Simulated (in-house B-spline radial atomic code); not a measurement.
**Ac⁴⁶⁺: ionisation energy by several methods**

Wanted: one ionisation energy, Ac⁴⁶⁺ to configuration [Kr] 4d6, up the ladder of functionals.

The numbers are computed with in-house B-spline radial atomic code version 1 (Dirac-Coulomb, several functionals; spherical all-electron atom at the radial basis limit), except any that are marked as measured or tabulated.

## (1) The atom as given

```
element       : actinium (Z = 89)
charge        : +46
electrons     : 43
configuration : [Kr] 4d7
nucleus       : Fermi, rms radius 5.670 fm
```

The outer shells:

[Kr] 4d7
```
[Kr] core
4d [↑↓][↑↓][↑ ][↑ ][↑ ]
```

The boxes only draw the filling; these runs are spin-restricted and spherical.

## (2) PW91

Input settings:

```ini
Z = 89
electrons = 43.0
configuration = [Kr] 4d7
hamiltonian = dirac
method = pw91,pw91
spin_polarised = False
nucleus = fermi
rms_radius = 5.669742287528599
mass_number = 227
atomic_mass = 227.027750594
speed_of_light = 137.035999084
```

Started as:

```sh
python run_scf.py task.json out
```

The settings of every run stand in task.json; they run in order.

Main fields of the result record, rounded:

```text
{
  "status": "converged",
  "scf [iteration, energy, orbital gradient]": [
    [1, -24227.5947694, 10.9],
    [2, -24353.9843282, 1.89],
    [3, -24359.3652262, 0.748],
    [4, -24360.2004056, 0.294],
    [5, -24360.3426331, 0.0631],
    [6, -24360.3502098, 0.000378],
    [7, -24360.3502101, 1.01e-05],
    [8, -24360.3502101, 3.32e-07]
  ],
  "energy [hartree]": {"total": -24360.3502101, "kinetic": 29580.3877855, "nuclear": -58894.7988571, "coulomb": 5316.88222249, "xc": -362.82136099},
  "breit [hartree]": {"gaunt": 36.52247, "retardation": -3.816656, "frequency_dependence": -0.8465733},
  "qed [hartree]": {"self_energy": 29.44554, "uehling": -6.990337, "wichmann_kroll": 0.3576173},
  "recoil [hartree]": 0.03533899,
  "total_with_corrections [hartree]": -24305.6428166,
  "orbitals [hartree, bohr; first row names the columns]": [
    ["name", "occ", "eps", "<r>", "<r^2>", "<1/r>", "r_max", "density_at_nucleus", "small_component", "breit_shift", "self_energy", "hyperfine_A/g_I (MHz)"],
    ["1s1/2", 2.0, -4003.5368, 0.014335, 0.00028744, 115.59, 0.0086169, 1736500.0, 0.11782, 16.746, 11.271, 375970000.0],
    ["2s1/2", 2.0, -803.64243, 0.059447, 0.0042552, 29.034, 0.051045, 286900.0, 0.027605, 2.287, 1.8338, 57601000.0],
    ["2p1/2", 2.0, -777.64638, 0.048316, 0.0029493, 29.006, 0.036713, 28890.0, 0.027757, 3.6132, 0.235, 19070000.0],
    ["2p3/2", 4.0, -658.18053, 0.058128, 0.0041168, 21.936, 0.045262, "-", 0.023771, 2.3046, 0.24039, 1432400.0],
    ["3s1/2", 2.0, -258.76797, 0.15343, 0.027063, 10.699, 0.14336, 68870.0, 0.0095874, 0.54126, 0.44265, 13664000.0],
    ["3p1/2", 2.0, -247.05362, 0.14426, 0.024345, 10.606, 0.1329, 7810.6, 0.009533, 0.81133, 0.073125, 4614300.0],
    ["3p3/2", 4.0, -219.22317, 0.16127, 0.030185, 8.7547, 0.14963, "-", 0.00841, 0.52536, 0.068285, 348520.0],
    ["3d3/2", 4.0, -200.53185, 0.13927, 0.022682, 8.6345, 0.11536, "-", 0.0082517, 0.44532, -0.00076899, 183320.0],
    ["3d5/2", 6.0, -194.76713, 0.14432, 0.024226, 8.2492, 0.11983, "-", 0.0079646, 0.34465, 0.012318, 69362.0],
    ["4s1/2", 2.0, -114.74716, 0.31398, 0.11115, 4.9766, 0.30795, 21782.0, 0.0040348, 0.1702, 0.1392, 4308400.0],
    ["4p1/2", 2.0, -109.52605, 0.30973, 0.109, 4.8949, 0.30264, 2511.9, 0.003959, 0.24777, 0.022634, 1445600.0],
    ["4p3/2", 4.0, -100.78709, 0.33607, 0.12798, 4.262, 0.33023, "-", 0.0035863, 0.15996, 0.021663, 112060.0],
    ["4d3/2", 2.8, -92.585695, 0.32414, 0.12042, 4.136, 0.31357, "-", 0.0034235, 0.12864, 0.00024895, 56933.0],
    ["4d5/2", 4.2, -90.797599, 0.3314, 0.12567, 4.0038, 0.32103, "-", 0.0033321, 0.09735, 0.0042153, 21680.0]
  ],
  "sum_r [bohr^k]": {"-1": 661.8503, "1": 8.031324, "2": 2.308297},
  "density_at_nucleus [bohr^-3]": 4306462.0,
  "radius_at_0.001 [bohr]": 0.918,
  "radius_enclosing_fraction [bohr]": {"0.5": 0.1494, "0.9": 0.3877, "0.99": 0.5549},
  "slater [hartree]": {
    "F0(4p1/2,4p1/2)": 2.8952,
    "F0(4p1/2,4p3/2)": 2.7702,
    "G2(4p1/2,4p3/2)": 1.3667,
    "F0(4p1/2,4d3/2)": 2.8248,
    "G1(4p1/2,4d3/2)": 1.8114,
    "F0(4p1/2,4d5/2)": 2.791,
    "G3(4p1/2,4d5/2)": 1.1285,
    "F0(4p3/2,4p3/2)": 2.6661,
    "F2(4p3/2,4p3/2)": 1.38,
    "F0(4p3/2,4d3/2)": 2.71,
    "F2(4p3/2,4d3/2)": 1.3733,
    "G1(4p3/2,4d3/2)": 1.6595,
    "G3(4p3/2,4d3/2)": 1.0725,
    "F0(4p3/2,4d5/2)": 2.6814,
    "F2(4p3/2,4d5/2)": 1.3653,
    "G1(4p3/2,4d5/2)": 1.6766,
    "G3(4p3/2,4d5/2)": 1.0795,
    "F0(4d3/2,4d3/2)": 2.7675,
    "F2(4d3/2,4d3/2)": 1.4005,
    "F0(4d3/2,4d5/2)": 2.7361,
    "F2(4d3/2,4d5/2)": 1.3862,
    "G2(4d3/2,4d5/2)": 1.3753,
    "G4(4d3/2,4d5/2)": 0.93746,
    "F0(4d5/2,4d5/2)": 2.7061,
    "F2(4d5/2,4d5/2)": 1.3747,
    "F4(4d5/2,4d5/2)": 0.93658
  },
  "ionisation_energy [hartree]": 92.7934554,
  "ionisation_energy_with_corrections [hartree]": 92.7310949
}
```

It took 1.2 s on 1 thread, shared host.

The run also solves the next ion with the same method; the record keeps the difference, ionisation_energy. radius_at_0.001 is where the density falls to 0.001 electrons per bohr³.

Radial density 4πr²n(r) and radial functions P(r) = rR(r):

| r (bohr) | 4πr²n | 4p3/2 | 4d5/2 |
| --- | --- | --- | --- |
| 0.00116 | 23.46 | 0.0081 | 0.0001 |
| 0.00167 | 37.38 | 0.0157 | 0.0001 |
| 0.00240 | 57.03 | 0.0302 | 0.0004 |
| 0.00346 | 82.41 | 0.0575 | 0.0011 |
| 0.00497 | 109.4 | 0.1065 | 0.0032 |
| 0.00716 | 130.4 | 0.1918 | 0.0087 |
| 0.0103 | 135.1 | 0.3291 | 0.0230 |
| 0.0148 | 124.6 | 0.5260 | 0.0584 |
| 0.0214 | 121.3 | 0.7584 | 0.1424 |
| 0.0308 | 147.9 | 0.9058 | 0.3161 |
| 0.0443 | 170.8 | 0.7470 | 0.6225 |
| 0.0638 | 146.0 | 0.0702 | 1.0279 |
| 0.0918 | 141.4 | -0.9094 | 1.2683 |
| 0.132 | 153.8 | -1.2234 | 0.8351 |
| 0.190 | 83.83 | 0.0163 | -0.5019 |
| 0.274 | 67.11 | 1.7593 | -1.8252 |
| 0.394 | 45.53 | 1.8172 | -1.7354 |
| 0.568 | 5.607 | 0.6524 | -0.6699 |
| 0.817 | 0.07663 | 0.0719 | -0.0877 |
| 1.18 | 4.545e-05 | 0.0015 | -0.0024 |

Clear maxima of the radial density (full grid of the record): 0.0086, 0.044, 0.11, 0.27 bohr.

## (3) relativistic LDA

Settings: those of step 2 with these lines changed.

```diff
@@ -4,3 +4,3 @@
 hamiltonian = dirac
-method = pw91,pw91
+method = lda_x_rel,vwn
 spin_polarised = False
```

Results of the run:

```text
{
  "status": "converged",
  "scf [iteration, energy, orbital gradient]": [
    [1, -24156.4064303, 10.8],
    [2, -24279.459501, 1.94],
    [3, -24284.8510267, 0.763],
    [4, -24285.6791176, 0.299],
    [5, -24285.8179611, 0.0651],
    [6, -24285.825692, 0.00041],
    [7, -24285.8256924, 1.08e-05],
    [8, -24285.8256924, 2.91e-07]
  ],
  "energy [hartree]": {"total": -24285.8256924, "kinetic": 29349.5726132, "nuclear": -58651.7720684, "coulomb": 5303.85595846, "xc": -287.482195565},
  "qed [hartree]": {"self_energy": 29.11675, "uehling": -6.898437, "wichmann_kroll": 0.3534376},
  "recoil [hartree]": 0.03530625,
  "orbitals [hartree, bohr; first row names the columns]": [
    ["name", "occ", "eps", "<r>"],
    ["1s1/2", 2.0, -3973.0777, 0.014408],
    ["2s1/2", 2.0, -798.717, 0.059723],
    ["2p1/2", 2.0, -773.20455, 0.048551],
    ["2p3/2", 4.0, -655.58416, 0.058303],
    ["3s1/2", 2.0, -257.61835, 0.15403],
    ["3p1/2", 2.0, -246.08522, 0.14478],
    ["3p3/2", 4.0, -218.64961, 0.16169],
    ["3d3/2", 4.0, -200.20933, 0.13953],
    ["3d5/2", 6.0, -194.48923, 0.14456],
    ["4s1/2", 2.0, -114.36948, 0.31481],
    ["4p1/2", 2.0, -109.23099, 0.31039],
    ["4p3/2", 4.0, -100.5758, 0.33668],
    ["4d3/2", 2.8, -92.4908, 0.32437],
    ["4d5/2", 4.2, -90.709375, 0.33162]
  ],
  "sum_r [bohr^k]": {"-1": 659.1178, "1": 8.046628, "2": 2.316178},
  "ionisation_energy [hartree]": 92.7031396
}
```

Wall time 1.2 s (1 thread, shared host).

## (4) All methods side by side

| method | rung | total energy (hartree) | ΔSCF (eV) | −ε highest (eV) | ΔSCF less tabulated (eV) |
| --- | --- | --- | --- | --- | --- |
| relativistic LDA | LDA | -24285.8257 | 2522.58 | 2468.33 (4d5/2) | +19.58 |
| PW91 | GGA | -24360.3502 | 2525.04 | 2470.73 (4d5/2) | +22.04 |

What this shows: Tables give 2503 ± 4 eV (tabulated theoretical; NIST Atomic Spectra Database) for the ionisation energy. relativistic LDA misses by +19.58 eV, the least, and PW91 by +22.04 eV (0.88 %), the most. All methods miss on the same side by much the same amount, which points to something that they share. Open shells are averaged (over orientations, and over spins where the run is restricted), while tables refer to the lowest levels.

Members of this set that are not shown: 2 used exact exchange with fractional occupations of an open shell, which is unsound here.

Cost against accuracy (CPU time on one thread of a shared host; * marks runs that also wrote radial tables):

| method | CPU time | miss (eV) |
| --- | --- | --- |
| relativistic LDA | 1.1 s | +19.58 |
| PW91* | 1.1 s | +22.04 |
